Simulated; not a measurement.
# C5H18N4Zr: single points with varied inputs, part 2 of 2

Gaussian basis; the settings change from run to run.

### Step 7. wB97X-V/def2-SVP

This run has atoms shaken by 0.03 Å.

Input file in.yaml:

```yaml
crystal:
  periodic: [false, false, false]
  atoms:
    - {symbol: C, position_ang: [-1.111676, 1.291171, -2.849367]}
    - {symbol: N, position_ang: [-0.265970, 0.239418, -2.168772]}
    - {symbol: Zr, position_ang: [-0.198612, 0.289404, -0.057876]}
    - {symbol: N, position_ang: [-2.024441, -0.169368, 0.576964]}
    - {symbol: C, position_ang: [-3.113589, -0.875667, 0.022119]}
    - {symbol: N, position_ang: [0.389253, 2.010487, 0.750902]}
    - {symbol: C, position_ang: [1.460203, 2.297983, 1.780072]}
    - {symbol: N, position_ang: [1.093821, -1.206499, 0.526738]}
    - {symbol: C, position_ang: [0.963985, -2.487015, 1.212994]}
    - {symbol: C, position_ang: [2.449441, -0.972177, 0.039680]}
    - {symbol: H, position_ang: [-0.431558, 1.962210, -3.456044]}
    - {symbol: H, position_ang: [-1.812316, 0.775306, -3.498248]}
    - {symbol: H, position_ang: [-1.672919, 1.931882, -2.149718]}
    - {symbol: H, position_ang: [0.175423, -0.375068, -2.763015]}
    - {symbol: H, position_ang: [-2.406165, 0.323516, 1.473889]}
    - {symbol: H, position_ang: [-3.408417, -1.782965, 0.675112]}
    - {symbol: H, position_ang: [-3.965967, -0.401794, -0.252159]}
    - {symbol: H, position_ang: [-2.720842, -1.397154, -0.891010]}
    - {symbol: H, position_ang: [0.095306, 2.855712, 0.369554]}
    - {symbol: H, position_ang: [1.056809, 2.846632, 2.565211]}
    - {symbol: H, position_ang: [2.237617, 2.906064, 1.381515]}
    - {symbol: H, position_ang: [1.813061, 1.338938, 2.123887]}
    - {symbol: H, position_ang: [1.278038, -3.387836, 0.667940]}
    - {symbol: H, position_ang: [-0.096770, -2.610532, 1.538136]}
    - {symbol: H, position_ang: [1.573306, -2.502439, 2.139137]}
    - {symbol: H, position_ang: [3.199019, -0.921827, 0.950810]}
    - {symbol: H, position_ang: [2.559904, -0.014702, -0.408889]}
    - {symbol: H, position_ang: [2.843721, -1.781104, -0.599799]}
basis:
  gaussian: {orbitals: def2-SVP}
hamiltonian: {xc: {name: wB97X-V}}
```

Run with:

```console
dft run in.yaml --threads 4 --pin off --events-out ev --progress --plain --max-ram 66560MiB --backend cpu
```

The log of the run (excerpt; [...] marks lines left out):

```text
Functional definition: wB97X-V
  name "wB97X-V"
  cite "Mardirossian & Head-Gordon, Phys. Chem. Chem. Phys. 16, 9904 (2014) doi:10.1039/C3CP54374A"
  cite "Becke, J. Chem. Phys. 107, 8554 (1997) doi:10.1063/1.475007"
  cite "Vydrov & Van Voorhis, J. Chem. Phys. 133, 244103 (2010) doi:10.1063/1.3521275"
[...]
      + integral(e_c_pw_opposite_spin*poly(b97_u_opposite, cos0, cos1)) + vv10(b, c)
2844 factors; their error is unknown
718 factors; integrals over basis functions are off by at most 6.8e-6 eV
[...]
mean field -12708.42138019 eV, -467.0258716447 hartree, gradient 3.0e-5 eV, S^2 0.000000; 0 other end points of the search recorded, 0 dependent functions left out
reference -12708.42137545 eV, -467.0258714705 hartree; 44, 44 occupied and 203, 203 virtual orbitals, 2844 factors
Total energy: -12708.42137545 eV, -467.0258714705 hartree
```

Run time: 32 s. Hardware: 4 threads, shared host.

### Step 8. HSE06/def2-TZVPP

Options: atoms shaken by 0.08 Å, D3(BJ) dispersion.

Input file in.yaml:

```yaml
crystal:
  periodic: [false, false, false]
  atoms:
    - {symbol: C, position_ang: [-1.034955, 1.203944, -2.934214]}
    - {symbol: N, position_ang: [-0.379897, 0.332861, -2.014783]}
    - {symbol: Zr, position_ang: [-0.193634, 0.203326, -0.102331]}
    - {symbol: N, position_ang: [-2.101838, -0.288287, 0.699174]}
    - {symbol: C, position_ang: [-2.990185, -0.976393, 0.055974]}
    - {symbol: N, position_ang: [0.497400, 2.031065, 0.846714]}
    - {symbol: C, position_ang: [1.485171, 2.124866, 1.746230]}
    - {symbol: N, position_ang: [1.097119, -1.164258, 0.401182]}
    - {symbol: C, position_ang: [1.027285, -2.459404, 1.326583]}
    - {symbol: C, position_ang: [2.466408, -1.067377, 0.217082]}
    - {symbol: H, position_ang: [-0.454871, 1.973558, -3.453535]}
    - {symbol: H, position_ang: [-1.713037, 0.751757, -3.517887]}
    - {symbol: H, position_ang: [-1.567291, 2.013517, -2.150942]}
    - {symbol: H, position_ang: [0.210348, -0.433909, -2.686724]}
    - {symbol: H, position_ang: [-2.266538, 0.338435, 1.568223]}
    - {symbol: H, position_ang: [-3.486916, -1.704911, 0.690376]}
    - {symbol: H, position_ang: [-3.894166, -0.347428, -0.507271]}
    - {symbol: H, position_ang: [-2.762432, -1.373732, -0.786682]}
    - {symbol: H, position_ang: [-0.030194, 3.069002, 0.408674]}
    - {symbol: H, position_ang: [1.036532, 2.757752, 2.729874]}
    - {symbol: H, position_ang: [2.320704, 2.915891, 1.282416]}
    - {symbol: H, position_ang: [1.678341, 1.366870, 2.159202]}
    - {symbol: H, position_ang: [1.265429, -3.360986, 0.521183]}
    - {symbol: H, position_ang: [-0.231649, -2.657133, 1.573328]}
    - {symbol: H, position_ang: [1.597732, -2.404138, 2.132102]}
    - {symbol: H, position_ang: [3.210758, -0.874524, 0.943855]}
    - {symbol: H, position_ang: [2.539608, 0.013736, -0.457780]}
    - {symbol: H, position_ang: [2.818587, -1.795916, -0.477086]}
basis:
  gaussian: {orbitals: def2-TZVPP}
hamiltonian: {xc: {name: HSE06}, dispersion: d3bj}
output: {forces: true}
```

Run with:

```console
dft run in.yaml --threads 4 --pin off --events-out ev --progress --plain --max-ram 66560MiB --backend cuda --devices 0, --max-vram 37GiB
```

The log of the run:

```text
Functional definition: HSE06
  name "HSE06"
  cite "Heyd, Scuseria & Ernzerhof, J. Chem. Phys. 118, 8207 (2003) doi:10.1063/1.1564060"
  cite "Krukau, Vydrov, Izmaylov & Scuseria, J. Chem. Phys. 125, 224106 (2006) doi:10.1063/1.2404663"
  cite "Heyd & Scuseria, J. Chem. Phys. 120, 7274 (2004) doi:10.1063/1.1668634"
  cite "Ernzerhof & Perdew, J. Chem. Phys. 109, 3313 (1998) doi:10.1063/1.476928"
  cite "Perdew, Burke & Ernzerhof, Phys. Rev. Lett. 77, 3865 (1996) doi:10.1103/PhysRevLett.77.3865"
  parent pbe
  parameter a = 0.25
  parameter omega = 0.11/bohr
  # The whole range is PBE's own exchange, as in plane waves. The composition of these papers is wPBEh.
  exchange = pbe_x - a*pbe_x_sr(omega) + a*exact_x_sr(omega)
  correlation = pbe_c
2972 factors; their error is unknown
205 factors; integrals over basis functions are off by at most 2.8e-7 eV
mean field evaluation 1: about -12665.7123 eV, gradient 1.3e2 eV
mean field evaluation 2: about -12539.8021 eV, gradient 2.6e2 eV
mean field evaluation 4: about -12702.9172 eV, gradient 2.3e1 eV
mean field evaluation 8: about -12704.2573 eV, gradient 3.1e-1 eV
mean field evaluation 16: about -12704.2644 eV, gradient 2.0e-3 eV
mean field -12704.26441382 eV, -466.8731059480 hartree, gradient 2.3e-5 eV, S^2 0.000000; 0 other end points of the search recorded, 0 dependent functions left out
the calculation of the forces begins
reference -12704.26449599 eV, -466.8731089680 hartree; 44, 44 occupied and 543, 543 virtual orbitals, 2972 factors
Total energy: -12704.81928473 eV, -466.8934970780 hartree
Atom 0 at    -1.034955     1.203944    -2.934214 Å, force     0.628787     4.930895     5.162353 eV/Å
Atom 1 at    -0.379897     0.332861    -2.014783 Å, force     2.676378    -3.183211    -5.971956 eV/Å
Atom 2 at    -0.193634     0.203326    -0.102331 Å, force    -1.234251     2.422050     3.455565 eV/Å
Atom 3 at    -2.101838    -0.288287     0.699174 Å, force     6.463070     5.277924     3.662063 eV/Å
Atom 4 at    -2.990185    -0.976393     0.055974 Å, force    -8.561554     1.389249     1.814671 eV/Å
Atom 5 at     0.497400     2.031065     0.846714 Å, force    -5.857573     0.988244    -5.435608 eV/Å
Atom 6 at     1.485171     2.124866     1.746230 Å, force    -1.397904    16.586747    -2.372173 eV/Å
Atom 7 at     1.097119    -1.164258     0.401182 Å, force     0.587663    -4.794064     4.607266 eV/Å
Atom 8 at     1.027285    -2.459404     1.326583 Å, force    -7.467538    -1.142848    -7.562550 eV/Å
Atom 9 at     2.466408    -1.067377     0.217082 Å, force     0.499587     4.965316    -4.912947 eV/Å
Atom 10 at    -0.454871     1.973558    -3.453535 Å, force     0.616234    -0.654518    -0.425537 eV/Å
Atom 11 at    -1.713037     0.751757    -3.517887 Å, force    -2.648185    -1.482230    -2.212554 eV/Å
Atom 12 at    -1.567291     2.013517    -2.150942 Å, force     0.373972    -1.936230    -2.099889 eV/Å
Atom 13 at     0.210348    -0.433909    -2.686724 Å, force    -1.852368     2.431063     2.640342 eV/Å
Atom 14 at    -2.266538     0.338435     1.568223 Å, force    -0.530799    -1.910669    -2.118119 eV/Å
Atom 15 at    -3.486916    -1.704911     0.690376 Å, force    -0.583666    -0.552609    -0.114177 eV/Å
Atom 16 at    -3.894166    -0.347428    -0.507271 Å, force     1.033588    -0.712735     1.634273 eV/Å
Atom 17 at    -2.762432    -1.373732    -0.786682 Å, force     2.811990    -3.299175    -5.278627 eV/Å
Atom 18 at    -0.030194     3.069002     0.408674 Å, force     2.508314    -4.025947     2.082604 eV/Å
Atom 19 at     1.036532     2.757752     2.729874 Å, force     1.362538    -1.024897    -1.788761 eV/Å
Atom 20 at     2.320704     2.915891     1.282416 Å, force    -0.980979    -2.471587     1.754645 eV/Å
Atom 21 at     1.678341     1.366870     2.159202 Å, force     3.902029   -11.235672     5.181363 eV/Å
Atom 22 at     1.265429    -3.360986     0.521183 Å, force    -0.169971     2.009105     2.514305 eV/Å
Atom 23 at    -0.231649    -2.657133     1.573328 Å, force     3.891709     0.606088    -0.310267 eV/Å
Atom 24 at     1.597732    -2.404138     2.132102 Å, force     2.605427     0.238314     3.568919 eV/Å
Atom 25 at     3.210758    -0.874524     0.943855 Å, force     0.224096    -0.070351     1.730009 eV/Å
Atom 26 at     2.539608     0.013736    -0.457780 Å, force     0.471457    -2.452884     1.334653 eV/Å
Atom 27 at     2.818587    -1.795916    -0.477086 Å, force     0.627948    -0.895366    -0.539865 eV/Å
Dipole moment:     0.227464    -0.166116    -0.263131 e Å
```

Wall time 15 s (1 × H100 (card shared with other runs) with 4 threads, shared host).

Largest force 16.814 eV/Å, dipole 1.85 D.

### Step 9. LC-wPBE/def2-mTZVP

Options: coordinates scaled by 0.92, relativity set to scalar, the search for lower states set to off.

Input file in.yaml:

```yaml
crystal:
  periodic: [false, false, false]
  atoms:
    - {symbol: C, position_ang: [-0.977169, 1.149532, -2.625623]}
    - {symbol: N, position_ang: [-0.267459, 0.255575, -1.941439]}
    - {symbol: Zr, position_ang: [-0.158754, 0.217032, -0.053676]}
    - {symbol: N, position_ang: [-1.892744, -0.155386, 0.589446]}
    - {symbol: C, position_ang: [-2.842839, -0.902028, 0.030867]}
    - {symbol: N, position_ang: [0.391292, 1.868994, 0.688967]}
    - {symbol: C, position_ang: [1.317639, 2.126373, 1.609969]}
    - {symbol: N, position_ang: [1.017177, -1.144849, 0.476267]}
    - {symbol: C, position_ang: [0.877056, -2.271190, 1.153081]}
    - {symbol: C, position_ang: [2.268755, -0.914638, 0.099404]}
    - {symbol: H, position_ang: [-0.405537, 1.760641, -3.192225]}
    - {symbol: H, position_ang: [-1.663312, 0.722263, -3.231530]}
    - {symbol: H, position_ang: [-1.491845, 1.742540, -1.991686]}
    - {symbol: H, position_ang: [0.180996, -0.328011, -2.510321]}
    - {symbol: H, position_ang: [-2.210652, 0.274728, 1.351922]}
    - {symbol: H, position_ang: [-3.137437, -1.663500, 0.626148]}
    - {symbol: H, position_ang: [-3.667470, -0.370329, -0.210436]}
    - {symbol: H, position_ang: [-2.499085, -1.311146, -0.821892]}
    - {symbol: H, position_ang: [0.045403, 2.663833, 0.344741]}
    - {symbol: H, position_ang: [0.945957, 2.628581, 2.403859]}
    - {symbol: H, position_ang: [2.093036, 2.664246, 1.248017]}
    - {symbol: H, position_ang: [1.697930, 1.264227, 1.963859]}
    - {symbol: H, position_ang: [1.162154, -3.075713, 0.607796]}
    - {symbol: H, position_ang: [-0.082874, -2.400978, 1.418412]}
    - {symbol: H, position_ang: [1.435970, -2.274049, 1.997942]}
    - {symbol: H, position_ang: [2.899622, -0.843748, 0.888508]}
    - {symbol: H, position_ang: [2.339387, -0.042861, -0.409871]}
    - {symbol: H, position_ang: [2.624803, -1.640157, -0.510500]}
basis:
  gaussian: {orbitals: def2-mTZVP}
hamiltonian: {xc: {name: LC-wPBE}, pseudopotentials: {relativity: scalar}}
scf: {lower_state_search: off}
output: {forces: true}
```

Run with:

```console
dft run in.yaml --threads 4 --pin off --events-out ev --progress --plain --max-ram 66560MiB --backend cpu
```

The log of the run (excerpt; [...] marks lines left out):

```text
Functional definition: LC-wPBE
  name "LC-wPBE"
  cite "Vydrov & Scuseria, J. Chem. Phys. 125, 234109 (2006) doi:10.1063/1.2409292"
  cite "Heyd & Scuseria, J. Chem. Phys. 120, 7274 (2004) doi:10.1063/1.1668634"
  cite "Ernzerhof & Perdew, J. Chem. Phys. 109, 3313 (1998) doi:10.1063/1.476928"
  cite "Perdew, Burke & Ernzerhof, Phys. Rev. Lett. 77, 3865 (1996) doi:10.1103/PhysRevLett.77.3865"
  parent pbe
[...]
2585 factors; their error is unknown
931 factors; integrals over basis functions are off by at most 8.0e-6 eV
[...]
mean field -12717.24346957 eV, -467.3500774493 hartree, gradient 3.7e-6 eV, S^2 0.000000; 0 other end points of the search recorded, 0 dependent functions left out
[...]
reference -12717.24346958 eV, -467.3500774498 hartree; 44, 44 occupied and 214, 214 virtual orbitals, 2585 factors
Total energy: -12717.24346958 eV, -467.3500774498 hartree
Relativity: scalar
[...]
Atom 20 at     2.093036     2.664246     1.248017 Å, force     2.992246     1.993045    -1.193011 eV/Å
Atom 21 at     1.697930     1.264227     1.963859 Å, force     1.624236    -3.126104     1.543591 eV/Å
Atom 22 at     1.162154    -3.075713     0.607796 Å, force     1.013917    -3.107074    -1.891350 eV/Å
Atom 23 at    -0.082874    -2.400978     1.418412 Å, force    -3.616455    -0.773603     1.162648 eV/Å
Atom 24 at     1.435970    -2.274049     1.997942 Å, force     2.010943    -0.174479     3.190224 eV/Å
Atom 25 at     2.899622    -0.843748     0.888508 Å, force     2.476806     0.287719     2.834602 eV/Å
Atom 26 at     2.339387    -0.042861    -0.409871 Å, force     0.580308     3.206912    -1.943932 eV/Å
Atom 27 at     2.624803    -1.640157    -0.510500 Å, force     1.475244    -2.620229    -2.279911 eV/Å
Dipole moment:     0.043495     0.078094    -0.061866 e Å
Checks for a lower state left out: stability, starts, cluster_reference, orbital_swaps, neighbouring_geometries, increment
```

It took 17 s on 4 threads, shared host.

Largest force 4.938 eV/Å, dipole 0.52 D.

### Step 10. The runs in one table

```tsv
level	charge	multiplicity	geometry	functions	energy (eV)	time
CAM-B3LYP/def2-TZVPD	0	1	scaled	535	-12692.769	6.5 s
B2GP-PLYP/def2-TZVPP	0	1	scaled	587	-12703.790	22 s
PBE/def2-TZVP	1	2	relaxed	427	-12705.957	46 s
revPBE/def2-SVP	0	1	relaxed	247	-12713.219	9.5 s
rPW86-PBE/def2-SVPD	1	2	relaxed	358	-12735.350	71 s
wB97X-V/def2-SVP	0	1	shaken	247	-12708.421	32 s
HSE06/def2-TZVPP	0	1	shaken	587	-12704.819	15 s
LC-wPBE/def2-mTZVP	0	1	scaled	258	-12717.243	17 s
```

### Step 11. Summary of results

This closing draws on all 2 parts.

| quantity | value |
| --- | --- |
| runs | 8 |
| quickest | CAM-B3LYP/def2-TZVPD, 6.5 s |
| slowest | rPW86-PBE/def2-SVPD, 71 s |

What this shows: The runs differ in state or geometry as well as level, so their energies can't be set against each other. Run time spans a factor of 11, from CAM-B3LYP/def2-TZVPD to rPW86-PBE/def2-SVPD. The jobs differ in tasks and options as well as level. At the PBE0-D4/def2-TZVP geometry and in the same state, runs without warnings or point charges leave forces up to 0.68 eV/Å (revPBE/def2-SVP), against 16.8 eV/Å where the atoms were moved.

Hardware for the timed runs behind this: 4 threads (processor not recorded), plus one NVIDIA H100 GPU for 5 of the runs. Some GPUs were shared with other jobs. The program was a development build.
